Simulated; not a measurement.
# CrO2: single point

Wanted for CrO2: a single point.

All numbers are computed with an electronic-structure code through its Python package. Level of theory: DFT LDA, plane waves, PAW.

## 1. The structure

The structure is triclinic, space group P1 (No. 1). Conventional cell: a = 2.902 Å, b = 2.982 Å, c = 10.793 Å, α = 89.69°, β = 89.80°, γ = 60.90°. Around Cr (site symmetry 1) lie 6 O at 1.84 to 1.99 Å. Cr (site symmetry 1) has 6 O at 1.82 to 2.03 Å as nearest neighbours. Around O (site symmetry 1) lie 3 Cr at 1.84 to 1.98 Å. O (site symmetry 1) is surrounded by 3 Cr at 1.85 to 2.03 Å. O (site symmetry 1) is surrounded by 3 Cr at 1.95 to 1.99 Å. O (site symmetry 1) has 3 Cr at 1.82 to 2.02 Å as nearest neighbours.

No structure file is read: the coordinates are typed or built in the script.

## 2. The script

File scf.py:

```python
"""Self-consistent field of CrO2 at the given structure with displaced atoms."""

import warnings

import dft as az
import matplotlib.pyplot as plt
import numpy as np


def main() -> None:
    warnings.simplefilter("ignore", az.DeckWarning)

    cell = (
        az.Lattice.of([1.45064, -2.60584, 0.00799], [1.45139, 2.60625, -0.00301], [0.01876, -0.0227, 10.79282])
        .atom("Cr", [0.99685, 0.98603, 0.50568])
        .atom("Cr", [0.02164, 0.01384, 0.00198])
        .atom("O", [0.67175, 0.34425, 0.58571])
        .atom("O", [0.64746, 0.32299, 0.91374])
        .atom("O", [0.31863, 0.64643, 0.41299])
        .atom("O", [0.32644, 0.6319, 0.08775])
        .moments(Cr=3)
    )

    # settings of the run
    setup = (
        cell.calculation()
        .functional("lda")
        .pseudopotentials("paw")
        .basis(420)
        .kpoints(6, 6, 2)
        .occupations(az.OccupationsMethod.FERMI_DIRAC, width=0.1)
        .spin(az.SpinTreatment.COLLINEAR)
        .density()
    )
    planned = setup.session().plan(threads=1)
    facts = planned.describe()
    print("plan:", facts["n_bands"], "bands,", len(facts["kpoints_frac"]), "k-points, plane waves", facts["n_pw_range"], "grid", facts["fft_dense"])
    done = planned.execute()
    rep = done.report

    print(f"free energy      {rep['free_energy_ev']:.5f} eV")
    print(f"per atom         {rep['free_energy_ev'] / len(done.lattice.sites):.5f} eV")
    print(f"SCF iterations   {rep['n_iterations']}  (converged: {rep['converged']})")

    field = sum(channel.density_e_per_ang3 for channel in done.density().channels[:2])
    fig, ax = plt.subplots(figsize=(4, 3.4))
    shown = ax.imshow(np.log10(np.clip(field[:, :, 0].T, 1e-3, None)), origin="lower", extent=(0, 1, 0, 1))
    fig.colorbar(shown, label="log10 density (e/A^3)")
    ax.set(xlabel="fraction of grid vector 1", ylabel="fraction of grid vector 2")
    fig.savefig("density_plane.png", dpi=100)
    print(f"plane through the origin: {field[:, :, 0].min():.4f} to {field[:, :, 0].max():.4f} e/A^3")

    terms = rep["components"]
    print({name: round(terms[name], 3) for name in ("e_kinetic", "e_hartree", "e_xc", "e_local", "e_nonlocal", "e_ewald", "e_paw") if name in terms})


if __name__ == "__main__":
    main()
```

## 3. Launch

The run is started by

```
$ python scf.py
```

Output:

```text
plan: 35 bands, 40 k-points, plane waves [1567, 1628] grid [20, 20, 75]
free energy      -8866.81256 eV
per atom         -1477.80209 eV
SCF iterations   36  (converged: True)
plane through the origin: 0.2425 to 22.1796 e/A^3
{'e_kinetic': 1365.415, 'e_hartree': 3182.208, 'e_xc': -561.107, 'e_local': -7541.237, 'e_nonlocal': 362.296, 'e_ewald': -2811.923, 'e_paw': -2863.467}
```

It took 33 s on 1 thread of Intel Xeon 6975P-C (Granite Rapids), shared host; peak memory 0.62 GiB.

## 4. The run's own record

From the engine's report, whether the script printed it or not:

```csv
item,value
SCF cycles in all,36
k-points solved,40
plane waves,1567
bands,35
valence electrons,52
free energy (eV),-8866.81256
Fermi level (eV),5.104
```

## 5. The command-line twin

Run from a file, the same calculation prints its log.

File input.yaml:

```yaml
crystal:
  lattice:
    - [1.45064, -2.60584, 0.00799]
    - [1.45139, 2.60625, -0.00301]
    - [0.01876, -0.0227, 10.79282]
  atoms:
    - { symbol: Cr, position: [0.99685, 0.98603, 0.50568] }
    - { symbol: Cr, position: [0.02164, 0.01384, 0.00198] }
    - { symbol: O, position: [0.67175, 0.34425, 0.58571] }
    - { symbol: O, position: [0.64746, 0.32299, 0.91374] }
    - { symbol: O, position: [0.31863, 0.64643, 0.41299] }
    - { symbol: O, position: [0.32644, 0.6319, 0.08775] }
basis:
  ecutwfc: 420.0
kpoints:
  mp_grid: { grid: [6, 6, 2] }
hamiltonian:
  xc: lda
  pseudopotentials: { kind: paw }
magnetization:
  spin_polarized: true
  per_species: { Cr: 3.0 }
scf:
  occupations: { method: fermi_dirac, width: 0.1 }
output:
  write_density: true
```

The run is started by

```
$ dft run input.yaml --threads 1 --pin off --max-ram 3072MiB --backend cpu --events-out ev --progress --plain --runs-dir out
```

Output, cut to the lines that bear on the results:

```text
Warning: RAYON_NUM_THREADS=1 ignored (pool sized by the plan → 1); use --threads N
[...]
Pseudopotentials: kind: paw
Pseudopotential: Cr, paw, valence charge 14, recommended cutoff 420 eV (normal), Cr.paw
Pseudopotential: O, paw, valence charge 6, recommended cutoff 420 eV (normal), O.paw
Functional definition: SPW92
[...]
Crystal: 6 atoms, lattice volume = 81.624 Å³
Basis set: ecut = 420 eV, 1567 PW (Γ)
Bands: 35, of which v1, the nominal top of the filled ones, is band 26 counted from 1 (25 counted from 0)
Symmetry: 1 space group operations
Space group: P1 (ITA 1), of the structure as read, at distance tolerance 4.3e-5 Å
Magnetic group: BNS 1.1 (UNI 1), of the structure as read, at distance tolerance 4.3e-5 Å
k-points: 40 of 72 (time reversal used)
[...]
Starting moments: Σ|m| = 6 μB on 2 of 6 sites
[...]
SCF iter   1: F=—  HF=-8868.132969 eV  |F-HF|=—  |Δ(HF+E_count)|=         —  Δρ=4.11e-2 (↑4.11e-2 ↓3.08e-2)  dr2=1.69e0  dr2_m=5.77e-1  M=3.999 μB ∫|m|=4.290 μB  β_m=0.30  ethr=3.10e-3  ⟨swp⟩=6.2  Hψ=11316  notcnv=0
[...]
SCF iter  36: F=-8866.812559 eV  HF=-8866.812559 eV  |F-HF|=4.58e-9  |Δ(HF+E_count)|=  5.60e-10  Δρ=1.12e-6 (↑1.12e-6 ↓2.44e-7)  dr2=4.71e-9  dr2_m=2.19e-10  M=4.000 μB ∫|m|=4.470 μB  ethr=8.13e-12  ⟨swp⟩=1.0  Hψ=5922  notcnv=0
[...]
SCF converged after 36 iterations
Magnetization: 3.9998 μB (27.9999 up, 24.0001 down)
Absolute magnetization: 4.4711 μB (∫|ρ↑−ρ↓|, with the PAW one-centre terms)
Spin contamination: 0.0858 ħ² per cell (⟨S²⟩ above its minimum at these occupations)
Per-site moments (μB) at R_I (Å): [(1.6840788909869082, 0.7599125374187414), (1.657672660900762, 0.7515372145318481), (-0.05617469791313397, 0.7599125374187414), (-0.04598756735135984, 0.7619965061714029), (-0.051384088373182604, 0.8050514125641527), (-0.050139712709218395, 0.7515372145318481)]
Free energy (F): -8866.812559 eV
[...]
E sigma→0 (E₀):  -8866.750113 eV
Entropy (-TS):   -0.124893 eV (-20.815 meV/atom)
Fermi energy:    5.104008 eV
[...]
```

Wall time 32 s (1 thread of Intel Xeon 6975P-C (Granite Rapids), shared host); peak memory 0.57 GiB.

Script and command line differ by 0.000 meV in the energy.

## 6. Results

| quantity | value |
| --- | --- |
| free energy | -8866.8126 eV (-1477.8021 eV/atom) |
| gap on the mesh | none |
| moment, net / absolute | 4.00 / 4.47 μB per cell |

**Reading.** Filled and empty levels meet on the mesh: no gap at this level. Notes:
- The energy terms are those on the plane-wave grid, with the one-centre PAW part apart; the terms shown are only some of the summands, so they needn't add up to F.
- The mesh is modest for a metal, so energies can be off by several to tens of meV an atom and pressures by half a GPa or more; differences at equal mesh fare better.
- Without a Hubbard U or exact exchange, semilocal functionals often make such 3d compounds metallic or too weakly gapped.
- Grid values close to the nuclei reflect the PAW or pseudopotential construction, not the all-electron fields.
- The cell is a database structure, distorted on purpose. The atoms and cell were moved off the listed structure at random before the run. Whether this is the phase that is stable at ambient conditions was not tested.
